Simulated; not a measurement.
# V2GaN: which structure is lowest, part 2 of 4

Aim: relax 2 candidate structures of V2GaN by the same steps and rank them by energy.

DFT PBE, scalar-relativistic, plane waves, PAW. The steps go on from the part before.

## (3) Full relaxation (candidate A)

File input.yaml:

```yaml
crystal:
  lattice:
    - [2.9081484801, 0.0, 0.0]
    - [-1.45407424, 2.5185304617, 0.0]
    - [0.0, 0.0, 12.847505]
  atoms:
    - { symbol: V, position: [0.66666667, 0.33333333, 0.585572] }
    - { symbol: V, position: [0.33333333, 0.66666667, 0.414428] }
    - { symbol: V, position: [0.33333333, 0.66666667, 0.085572] }
    - { symbol: V, position: [0.66666667, 0.33333333, 0.914428] }
    - { symbol: Ga, position: [0.66666667, 0.33333333, 0.25] }
    - { symbol: Ga, position: [0.33333333, 0.66666667, 0.75] }
    - { symbol: "N", position: [0.0, 0.0, 0.5] }
    - { symbol: "N", position: [0.0, 0.0, 0.0] }
basis:
  ecutwfc: 420
kpoints:
  mp_grid: { grid: [12, 12, 4] }
hamiltonian:
  xc: pbe
scf:
  occupations: { method: gaussian, width: 0.1 }
output:
  forces: true
  stress: true
  eigenvalues: true
relax:
  adjacent_minimum: "off"
  f_tol: 0.01
  max_steps: 80
  cell: { stress_tol: 0.05 }
```

The run is started by

```sh
> dft run input.yaml --threads 1 --pin off --max-ram 2560MiB --backend cpu --events-out ev --progress --plain --runs-dir out
```

The program printed:

```text
Warning: RAYON_NUM_THREADS=1 ignored (pool sized by the plan → 1); use --threads N
Engine: dft, aarch64-unknown-linux-gnu
Pseudopotentials: kind: paw
Pseudopotential: V, paw, valence charge 13, recommended cutoff 420 eV (normal), V.paw
Pseudopotential: Ga, paw, valence charge 13, recommended cutoff 420 eV (normal), Ga.paw
Pseudopotential: N, paw, valence charge 5, recommended cutoff 420 eV (normal), N.paw
Functional definition: PBE
  parameter kappa = 0.804
  parameter beta = 0.06672455060314922
  exchange = pbe_x(kappa = kappa, mu = beta*pi^2/3)
  correlation = pbe_c(beta = beta)
Crystal: 8 atoms, lattice volume = 94.098 Å³
Basis set: ecut = 420 eV, 1831 PW (Γ), exchange–correlation on 40×40×180 points (8 copies of the dense FFT grid, shifted against one another)
Bands: 53, of which v1, the nominal top of the filled ones, is band 44 counted from 1 (43 counted from 0)
Symmetry: 24 space group operations
Space group: P63/mmc (ITA 194), of the structure as read, at distance tolerance 4.5e-5 Å
k-points: 57 of 576
Non-local potential: V, projectors of the file, l = 0: 3, l = 1: 2, l = 2: 3, l = 3: 1
Non-local potential: Ga, projectors of the file, l = 0: 2, l = 1: 2, l = 2: 3, l = 3: 1
Non-local potential: N, projectors of the file, l = 0: 2, l = 1: 2, l = 2: 1
PAW form: soft (Blöchl's): semilocal exchange-correlation on the pseudo side does not see the compensation charge
PAW one-centre angular grid: V, 590 points (default); XC on 64 Gauss nodes
PAW one-centre angular grid: Ga, 590 points (default); XC on 64 Gauss nodes
PAW one-centre angular grid: N, 110 points (default); XC on 64 Gauss nodes
Initial density: superposition of atomic densities (neutral atoms: chi_scale 0, normalization atom), corrected by the library's trained network
Initial wavefunctions: pseudopotential atomic-orbital guess
Functional: x = pbe(κ = 0.804, μ = 0.2195149727645171), c = pbe(β = 0.06672455060314922)
SCF iter   1: F=—  HF=-19989.860883 eV  |F-HF|=—  |Δ(HF+E_count)|=         —  Δρ=5.07e-3  dr2=1.85e-2  ethr=1.77e-3  ⟨swp⟩=5.6  Hψ=9702  notcnv=0
preconditioner: auto → Kerker (q_TF=auto, 2.698 Å⁻¹)  [metal: Δε(μ)=0.022 eV  Ē_g=9.925 eV  σ=0.100 eV  W_gap=0.12  n_scr=40 (ndim 8)  ℏωp=28.6 eV  f_vac=0.000  D(μ)=7.12/eV (n_scr^D=80)]
SCF iter   2: F=—  HF=-19989.859667 eV  |F-HF|=—  |Δ(HF+E_count)|=   1.22e-3  Δρ=2.83e-3  dr2=6.75e-3  ethr=2.10e-5  ⟨swp⟩=2.3  Hψ=4478  notcnv=0
SCF iter   3: F=—  HF=-19989.859542 eV  |F-HF|=—  |Δ(HF+E_count)|=   1.26e-4  Δρ=9.13e-4  dr2=1.31e-3  ethr=7.67e-6  ⟨swp⟩=2.0  Hψ=4139  notcnv=0
SCF iter   4: F=—  HF=-19989.859058 eV  |F-HF|=—  |Δ(HF+E_count)|=   4.83e-4  Δρ=3.18e-4  dr2=1.98e-4  ethr=1.48e-6  ⟨swp⟩=2.0  Hψ=4277  notcnv=0
SCF iter   5: F=—  HF=-19989.859019 eV  |F-HF|=—  |Δ(HF+E_count)|=   3.98e-5  Δρ=1.24e-4  dr2=3.19e-5  ethr=2.25e-7  ⟨swp⟩=2.1  Hψ=4456  notcnv=0
SCF iter   6: F=—  HF=-19989.859010 eV  |F-HF|=—  |Δ(HF+E_count)|=   8.52e-6  Δρ=4.01e-5  dr2=2.20e-6  ethr=3.62e-8  ⟨swp⟩=2.0  Hψ=3510  notcnv=0
SCF iter   7: F=—  HF=-19989.859010 eV  |F-HF|=—  |Δ(HF+E_count)|=   3.84e-7  Δρ=1.67e-5  dr2=4.80e-7  ethr=2.50e-9  ⟨swp⟩=3.0  Hψ=5757  notcnv=0
SCF iter   8: F=-19989.859010 eV  HF=-19989.859010 eV  |F-HF|=1.82e-8  |Δ(HF+E_count)|=   4.12e-8  Δρ=5.61e-6  dr2=2.74e-8  ethr=1.14e-10  ⟨swp⟩=7.4  Hψ=11734  notcnv=0
SCF 1 converged in 8 iterations: F = -19989.859010 eV  dr2 = 2.74e-8
relax step   1: F+E_penalty+E_count = -19989.85900961 eV  Δ(F+E_penalty+E_count) = +0.000e0 eV  max|allowed force component| = 3.374e-1 eV/Å  Δτ_max = 0.0000 Å  P = -0.862 GPa  Ω = 94.098 Å³  (8 SCF iters, dr2 threshold 1.00e-7 eV, accepted)
Crystal: 8 atoms, lattice volume = 94.379 Å³
Initial density: handed on by an earlier stage of this run
Initial wavefunctions: those handed on with the density
iter 1 solved again at ethr=2.93e-5 eV; its pass at ethr=3.10e-3 eV (dr2=2.58e-2 eV) is discarded
SCF iter   1: F=—  HF=-19989.876268 eV  |F-HF|=—  |Δ(HF+E_count)|=         —  Δρ=2.62e-3  dr2=2.49e-2  ethr=2.93e-5  ⟨swp⟩=1.0  Hψ=10727  notcnv=0
preconditioner: auto → Kerker (q_TF=auto, 2.697 Å⁻¹)  [metal: Δε(μ)=0.009 eV  Ē_g=9.866 eV  σ=0.100 eV  W_gap=0.05  n_scr=40 (ndim 8)  ℏωp=28.6 eV  f_vac=0.000  D(μ)=6.54/eV (n_scr^D=80)]
SCF iter   2: F=—  HF=-19989.873630 eV  |F-HF|=—  |Δ(HF+E_count)|=   2.64e-3  Δρ=1.40e-3  dr2=1.01e-2  ethr=2.83e-5  ⟨swp⟩=1.1  Hψ=3028  notcnv=0
SCF iter   3: F=—  HF=-19989.871846 eV  |F-HF|=—  |Δ(HF+E_count)|=   1.78e-3  Δρ=4.59e-4  dr2=9.51e-4  ethr=1.14e-5  ⟨swp⟩=2.0  Hψ=3566  notcnv=0
SCF iter   4: F=—  HF=-19989.871691 eV  |F-HF|=—  |Δ(HF+E_count)|=   1.54e-4  Δρ=2.52e-4  dr2=4.56e-5  ethr=1.08e-6  ⟨swp⟩=2.0  Hψ=4515  notcnv=0
SCF iter   5: F=—  HF=-19989.871626 eV  |F-HF|=—  |Δ(HF+E_count)|=   6.55e-5  Δρ=9.33e-5  dr2=7.44e-6  ethr=5.19e-8  ⟨swp⟩=2.0  Hψ=4461  notcnv=0
SCF iter   6: F=-19989.871624 eV  HF=-19989.871625 eV  |F-HF|=3.43e-7  |Δ(HF+E_count)|=   1.25e-6  Δρ=2.20e-5  dr2=6.08e-7  ethr=9.09e-10  ⟨swp⟩=4.4  Hψ=13255  notcnv=0
SCF 2 converged in 6 iterations: F = -19989.871624 eV  dr2 = 6.08e-7
relax step   2: F+E_penalty+E_count = -19989.87162429 eV  Δ(F+E_penalty+E_count) = -1.261e-2 eV  max|allowed force component| = 1.886e-1 eV/Å  Δτ_max = 0.0117 Å  P = -0.721 GPa  Ω = 94.379 Å³  energy of the carried Pulay correction = -4.865e-4 eV  (6 SCF iters, dr2 threshold 8.00e-7 eV, accepted)
Crystal: 8 atoms, lattice volume = 94.311 Å³
iter 1 solved again at ethr=5.29e-5 eV; its pass at ethr=3.10e-3 eV (dr2=4.65e-2 eV) is discarded
SCF iter   1: F=—  HF=-19989.886501 eV  |F-HF|=—  |Δ(HF+E_count)|=         —  Δρ=3.89e-3  dr2=4.79e-2  ethr=5.29e-5  ⟨swp⟩=1.0  Hψ=13496  notcnv=0
preconditioner: auto → Kerker (q_TF=auto, 2.697 Å⁻¹)  [metal: Δε(μ)=0.007 eV  Ē_g=9.900 eV  σ=0.100 eV  W_gap=0.04  n_scr=40 (ndim 8)  ℏωp=28.6 eV  f_vac=0.000  D(μ)=5.69/eV (n_scr^D=66)]
SCF iter   2: F=—  HF=-19989.881145 eV  |F-HF|=—  |Δ(HF+E_count)|=   5.36e-3  Δρ=2.02e-3  dr2=1.84e-2  ethr=5.29e-5  ⟨swp⟩=1.2  Hψ=3036  notcnv=0
SCF iter   3: F=—  HF=-19989.877770 eV  |F-HF|=—  |Δ(HF+E_count)|=   3.38e-3  Δρ=7.12e-4  dr2=2.15e-3  ethr=2.09e-5  ⟨swp⟩=2.0  Hψ=3509  notcnv=0
SCF iter   4: F=—  HF=-19989.877421 eV  |F-HF|=—  |Δ(HF+E_count)|=   3.49e-4  Δρ=4.05e-4  dr2=1.29e-4  ethr=2.44e-6  ⟨swp⟩=2.0  Hψ=4516  notcnv=0
SCF iter   5: F=—  HF=-19989.877282 eV  |F-HF|=—  |Δ(HF+E_count)|=   1.39e-4  Δρ=1.44e-4  dr2=1.89e-5  ethr=1.46e-7  ⟨swp⟩=2.0  Hψ=4447  notcnv=0
SCF iter   6: F=—  HF=-19989.877279 eV  |F-HF|=—  |Δ(HF+E_count)|=   3.00e-6  Δρ=3.20e-5  dr2=1.31e-6  ethr=2.15e-8  ⟨swp⟩=2.0  Hψ=3750  notcnv=0
SCF iter   7: F=-19989.877278 eV  HF=-19989.877279 eV  |F-HF|=1.99e-7  |Δ(HF+E_count)|=   2.98e-7  Δρ=1.35e-5  dr2=2.42e-7  ethr=9.09e-10  ⟨swp⟩=6.4  Hψ=12025  notcnv=0
SCF 3 converged in 7 iterations: F = -19989.877278 eV  dr2 = 2.42e-7
relax step   3: F+E_penalty+E_count = -19989.87727847 eV  Δ(F+E_penalty+E_count) = -5.654e-3 eV  max|allowed force component| = 4.873e-2 eV/Å  Δτ_max = 0.0141 Å  P = +0.412 GPa  Ω = 94.311 Å³  energy of the carried Pulay correction = -3.687e-4 eV  (7 SCF iters, dr2 threshold 8.00e-7 eV, accepted)
[... 11 lines left out ...]
relax step   4: F+E_penalty+E_count = -19989.87772978 eV  Δ(F+E_penalty+E_count) = -4.513e-4 eV  max|allowed force component| = 6.613e-3 eV/Å  Δτ_max = 0.0024 Å  P = -0.043 GPa  Ω = 94.438 Å³  energy of the carried Pulay correction = -5.899e-4 eV  (6 SCF iters, dr2 threshold 8.00e-7 eV, accepted)
[... 11 lines left out ...]
relax step   5: F+E_penalty+E_count = -19989.87786999 eV  Δ(F+E_penalty+E_count) = -1.402e-4 eV  max|allowed force component| = 1.510e-3 eV/Å  Δτ_max = 0.0001 Å  P = +0.028 GPa  Ω = 94.401 Å³  energy of the carried Pulay correction = -5.247e-4 eV  (6 SCF iters, dr2 threshold 3.77e-8 eV, accepted)
[... 10 lines left out ...]
relax step   6: F+E_penalty+E_count = -19989.87860050 eV  Δ(F+E_penalty+E_count) = -7.305e-4 eV  max|allowed force component| = 1.445e-3 eV/Å  Δτ_max = 0.0000 Å  P = +0.038 GPa  Ω = 94.401 Å³  stress off target by 6.77e-2 GPa  SCF on the basis re-selected at this cell (its energy is not comparable with the rows above)  (6 SCF iters)
[... 12 lines left out ...]
relax step   7: F+E_penalty+E_count = -19989.87856849 eV  Δ(F+E_penalty+E_count) = +3.201e-5 eV  max|allowed force component| = 2.849e-4 eV/Å  Δτ_max = 0.0002 Å  P = -0.003 GPa  Ω = 94.425 Å³  energy of the carried Pulay correction = -4.527e-5 eV  (6 SCF iters, dr2 threshold 1.15e-8 eV, accepted)
iter 1 solved again at ethr=8.53e-8 eV; its pass at ethr=3.10e-3 eV (dr2=7.51e-5 eV) is discarded
SCF iter   1: F=—  HF=-19989.878609 eV  |F-HF|=—  |Δ(HF+E_count)|=         —  Δρ=2.13e-6  dr2=1.32e-9  ethr=8.53e-8  ⟨swp⟩=3.4  Hψ=17470  notcnv=0
eigensolver tolerance schedule: the retry pair's looser diagonalisation over-reported the residual by 56912.23 of it (diagonalisation noise at an unbounded share of the residual, at the tolerance the schedule requests for it); recorded, not acted on — ethr = c·dr2/N_el stays at c = 1.0e-1
preconditioner: auto → Kerker (q_TF=auto, 2.696 Å⁻¹)  [metal: Δε(μ)=0.000 eV  Ē_g=9.911 eV  σ=0.100 eV  W_gap=0.00  n_scr=40 (ndim 8)  ℏωp=28.6 eV  f_vac=0.000  D(μ)=5.72/eV (n_scr^D=66)]
SCF iter   2: F=—  HF=-19989.878603 eV  |F-HF|=—  |Δ(HF+E_count)|=   5.66e-6  Δρ=1.40e-6  dr2=8.95e-10  ethr=1.50e-12  ⟨swp⟩=3.3  Hψ=8161  notcnv=0
SCF iter   3: F=—  HF=-19989.878603 eV  |F-HF|=—  |Δ(HF+E_count)|=  4.51e-10  Δρ=5.06e-7  dr2=2.42e-10  ethr=1.02e-12  ⟨swp⟩=2.0  Hψ=4216  notcnv=0
iter 4 did not close the SCF: its close was put off for the readings that it lacked (scf_convergence_deferred on its scf_iter line)
SCF iter   4: F=-19989.878603 eV  HF=-19989.878603 eV  |F-HF|=7.28e-12  |Δ(HF+E_count)|=  2.91e-11  Δρ=1.86e-7  dr2=1.96e-11  ethr=1.00e-12  ⟨swp⟩=1.6  Hψ=3089  notcnv=0
iter 5 did not close the SCF: its close was put off for the readings that it lacked (scf_convergence_deferred on its scf_iter line)
SCF iter   5: F=-19989.878603 eV  HF=-19989.878603 eV  |F-HF|=1.46e-11  |Δ(HF+E_count)|=    0.00e0  Δρ=8.75e-8  dr2=1.02e-11  ethr=1.00e-12  ⟨swp⟩=1.0  Hψ=3021  notcnv=0
iter 6 did not close the SCF: its close was put off for the readings that it lacked (scf_convergence_deferred on its scf_iter line)
SCF iter   6: F=-19989.878603 eV  HF=-19989.878603 eV  |F-HF|=0.00e0  |Δ(HF+E_count)|=  7.28e-12  Δρ=3.85e-8  dr2=2.25e-12  ethr=1.00e-12  ⟨swp⟩=1.0  Hψ=3021  notcnv=0
iter 7 did not close the SCF: its close was put off for the readings that it lacked (scf_convergence_deferred on its scf_iter line)
SCF iter   7: F=-19989.878603 eV  HF=-19989.878603 eV  |F-HF|=3.64e-12  |Δ(HF+E_count)|=  3.64e-12  Δρ=8.38e-9  dr2=2.69e-13  ethr=1.00e-12  ⟨swp⟩=1.0  Hψ=3021  notcnv=0
SCF iter   8: F=-19989.878603 eV  HF=-19989.878603 eV  |F-HF|=7.28e-12  |Δ(HF+E_count)|=  3.64e-12  Δρ=5.36e-9  dr2=4.50e-14  ethr=1.00e-12  ⟨swp⟩=2.0  Hψ=6786  notcnv=0
SCF 8 converged in 8 iterations: F = -19989.878603 eV  dr2 = 4.50e-14
relax step   8: F+E_penalty+E_count = -19989.87860342 eV  Δ(F+E_penalty+E_count) = -3.493e-5 eV  max|allowed force component| = 2.916e-4 eV/Å  Δτ_max = 0.0000 Å  P = -0.003 GPa  Ω = 94.425 Å³  stress off target by 4.37e-3 GPa  SCF on the basis re-selected at this cell (its energy is not comparable with the rows above)  (8 SCF iters)
basis re-selected at this cell: Δ(F+E_penalty+E_count) = -3.493e-5 eV, ΔP = +0.000 GPa vs the last step (what re-selecting the basis moved, of the pressure what is left beyond the Pulay correction that the steps carried, after the strain that the cell walked since its last selection, with what the two solves' SCF thresholds leave and, on support functions, any second-order correction that the steps lacked; it is no measure of the basis error at this ecutwfc). This SCF's stress stands 4.37e-3 GPa from its target on what of the cell is left free (relax.cell.stress_tol is 5.00e-2 GPa) and its largest allowed force component is 2.92e-4 eV/Å (relax.f_tol is 1.00e-2 eV/Å): within both
SCF converged after 8 iterations
Free energy (F): -19989.878603 eV
Harris-Foulkes:  -19989.878603 eV  (|F-HF|=7.28e-12)
Internal energy: -19989.850021 eV  (E = F + TS)
E sigma→0 (E₀):  -19989.864312 eV
Entropy (-TS):   -0.028583 eV (-3.573 meV/atom)
Fermi energy:    15.762314 eV
--- Per-component energies (eV) ---
  E_band       = -548.591258
  E_kinetic    = 1847.056041
  E_local      = -7433.089688  (includes V_loc(G=0)·N_el)
  E_nonlocal   = 752.617930
  E_hartree    = 3433.701029
  E_xc         = -784.743799
  E_vxc        = -936.641845  (∫ρ·V_xc dr)
  E_paw        = -8679.871790  (= ΣΔE_a)
  E_vpaw       = -1645.936837  (= ΣTr[D̂ρ^β])
  E_aug_tail   = 0.001095  (compensation charges beyond the density's cutoff)
  E_ewald      = -9125.520840
  E_smearing   = -0.028583  (= −TS)
  E_closure    = 0.000000  (closes the sum)
  Σ components = -19989.878603   (vs F -19989.878603, Δ=0.00e0)
--- Forces (eV/Å), atoms counted from 1 ---
  atom   1  V      0.00000000     0.00000000     0.00029158
  atom   2  V      0.00000000    -0.00000000    -0.00029158
  atom   3  V      0.00000000    -0.00000000     0.00029158
  atom   4  V      0.00000000     0.00000000    -0.00029158
  atom   5  Ga     0.00000000     0.00000000     0.00000000
  atom   6  Ga    -0.00000000    -0.00000000    -0.00000000
  atom   7  N      0.00000000     0.00000000     0.00000000
  atom   8  N      0.00000000     0.00000000    -0.00000000
  max |Σ_I F_I| component: 1.48e-16 eV/Å
--- Stress (GPa, compression-positive) ---
       -0.001695      -0.000000       0.000000
       -0.000000      -0.001695       0.000000
        0.000000       0.000000      -0.004371
  P = ⅓ Tr σ = -0.0026 GPa (-0.026 kbar)
--- Band table (eV; the first three rows and the last of 57) ---
  k-point 0: bands = ["-49.0196", "-49.0195", "-48.9351", "-48.9350", "-23.0637", "-23.0609", "-22.7403", "-22.7403", "-22.7403", "-22.7403", "-22.6823", "-22.6823", "-22.6823", "-22.6823", "-22.6323", "-22.6293", "-1.2317", "-1.2093", "0.9748", "0.9748", "0.9749", "0.9749", "0.9851", "0.9907", "1.1658", "1.1658", "1.1661", "1.1661", "5.5936", "5.9986", "7.8797", "8.7727", "10.1472", "10.1472", "10.1582", "10.1582", "12.0626", "13.1792", "14.7643", "14.8999", "14.8999", "14.9114", "14.9114", "15.0386", "15.9232", "15.9232", "15.9988", "15.9988", "16.7705", "16.7705", "16.7870", "16.7870", "17.4430"]
  k-point 1: bands = ["-49.0195", "-49.0195", "-48.9351", "-48.9350", "-23.0633", "-23.0613", "-22.7403", "-22.7403", "-22.7403", "-22.7403", "-22.6823", "-22.6823", "-22.6823", "-22.6823", "-22.6319", "-22.6297", "-1.2284", "-1.2126", "0.9748", "0.9748", "0.9749", "0.9749", "0.9859", "0.9899", "1.1659", "1.1659", "1.1661", "1.1661", "5.6419", "5.9242", "8.0127", "8.6361", "10.1489", "10.1489", "10.1567", "10.1567", "12.2249", "13.0022", "14.8266", "14.9016", "14.9016", "14.9097", "14.9097", "15.0127", "15.9340", "15.9340", "15.9875", "15.9875", "16.7729", "16.7729", "16.7846", "16.7846", "17.4497"]
  k-point 2: bands = ["-49.0195", "-49.0195", "-48.9351", "-48.9351", "-23.0623", "-23.0623", "-22.7403", "-22.7403", "-22.7403", "-22.7403", "-22.6823", "-22.6823", "-22.6823", "-22.6823", "-22.6308", "-22.6308", "-1.2206", "-1.2206", "0.9748", "0.9748", "0.9748", "0.9748", "0.9879", "0.9879", "1.1660", "1.1660", "1.1660", "1.1660", "5.7708", "5.7708", "8.3224", "8.3224", "10.1527", "10.1527", "10.1527", "10.1527", "12.6073", "12.6073", "14.9057", "14.9057", "14.9057", "14.9057", "14.9359", "14.9359", "15.9605", "15.9605", "15.9605", "15.9605", "16.7788", "16.7788", "16.7788", "16.7788", "17.4686"]
  k-point 56: bands = ["-48.9255", "-48.9255", "-48.9254", "-48.9254", "-23.0672", "-23.0672", "-23.0103", "-23.0103", "-23.0102", "-23.0102", "-22.8720", "-22.8720", "-22.6975", "-22.6975", "-22.6965", "-22.6965", "-0.2410", "-0.2410", "1.0418", "1.0418", "1.0444", "1.0444", "1.0477", "1.0477", "1.0591", "1.0591", "1.1685", "1.1685", "8.9073", "8.9073", "8.9266", "8.9266", "10.0174", "10.0174", "11.6109", "11.6109", "12.9985", "12.9985", "13.3949", "13.3949", "13.9000", "13.9000", "14.8953", "14.8953", "15.5341", "15.5341", "16.6390", "16.6390", "16.7842", "16.7842", "17.5832", "17.5832", "17.8666"]
--- Relaxed structure (6 steps of the walk, 6 accepted, 2 SCFs on fresh bases) ---
  F+E_penalty+E_count = -19989.87860342 eV   max|allowed force component| = 2.916e-4 eV/Å   (the final SCF, on the basis selected at the relaxed cell)
  cell:  # Å, volume = 94.4254 Å³
    - [2.9256060065788865, -2.904076784852084e-11, 0.0]
    - [-1.4628030032642931, 2.5336491231761795, 0.0]
    - [0.0, 0.0, 12.738735909226975]
  atoms:
    - { symbol: V, position: [0.6666666666666666, 0.33333333333333337, 0.583746085233273] }
    - { symbol: V, position: [0.3333333333333333, 0.6666666666666667, 0.4162539147667271] }
    - { symbol: V, position: [0.3333333333333333, 0.6666666666666667, 0.08374608523327295] }
    - { symbol: V, position: [0.6666666666666666, 0.33333333333333337, 0.9162539147667269] }
    - { symbol: Ga, position: [0.6666666666666666, 0.33333333333333337, 0.25000000000000006] }
    - { symbol: Ga, position: [0.3333333333333333, 0.6666666666666667, 0.7500000000000001] }
    - { symbol: N, position: [4.9146729417536e-35, -4.898884049066848e-35, 0.5000000000000001] }
    - { symbol: N, position: [2.47544463113821e-35, -1.1948497677950891e-36, 2.6371904809666713e-22] }
```

Wall time 2.2 min (1 thread of Arm Neoverse V2, shared host); peak memory 0.52 GiB.

Step by step:

```
step  E - E(step 1) (eV/cell)  largest force component (eV/Å)  pressure (GPa)  volume (Å³)
   1                   0.0000                          0.3374           -0.86        94.10
   2                  -0.0126                          0.1886           -0.72        94.38
   3                  -0.0183                          0.0487            0.41        94.31
   4                  -0.0187                          0.0066           -0.04        94.44
   5                  -0.0189                          0.0015            0.03        94.40
   6                  -0.0196                          0.0014            0.04        94.40
   7                  -0.0196                          0.0003            0.00        94.43
   8                  -0.0196                          0.0003            0.00        94.43
```

Step 1 is the start. Steps 6, 8 each repeat the geometry before them on a plane-wave basis chosen anew, so the energy can jump there without any move.

|  | before | after | change |
| --- | --- | --- | --- |
| a (Å) | 2.908 | 2.926 | +0.6 % |
| b (Å) | 2.908 | 2.926 | +0.6 % |
| c (Å) | 12.848 | 12.739 | -0.8 % |
| volume (Å³/atom) | 11.76 | 11.80 | +0.3 % |
| shortest distance (Å) | 2.007 | 1.998 | -0.5 % |
| space group (0.01 Å) | P6_3/mmc | P6_3/mmc | same |

Forces and stress were held to the start's 24 operations: a distortion of lower symmetry was not tested.

## (4) Candidate B: CaCN2 type (R-3m, No. 166)

Symmetry: R-3m, No. 166, trigonal system. Conventional cell: a = 3.539 Å, b = 3.539 Å, c = 14.072 Å, α = 90.00°, β = 90.00°, γ = 120.00°. Around V (site symmetry 3m) lie 1 N at 1.20 Å. Around Ga (site symmetry -3m) lie 6 V at 2.34 Å. N (site symmetry -3m) has 2 V at 1.20 Å as nearest neighbours.

```cif
data_structure
_symmetry_space_group_name_H-M 'P 1'
_symmetry_Int_Tables_number 1
_cell_length_a 5.1164
_cell_length_b 5.1164
_cell_length_c 5.1164
_cell_angle_alpha 40.470
_cell_angle_beta 40.470
_cell_angle_gamma 40.470
_cell_volume 50.88
loop_
_atom_site_label
_atom_site_type_symbol
_atom_site_fract_x
_atom_site_fract_y
_atom_site_fract_z
_atom_site_occupancy
V1 V 0.41500 0.41500 0.41500 1
V2 V 0.58500 0.58500 0.58500 1
Ga1 Ga 0.00000 0.00000 0.00000 1
N1 N 0.50000 0.50000 0.50000 1
```

(Part 2 of 4 ends here.)
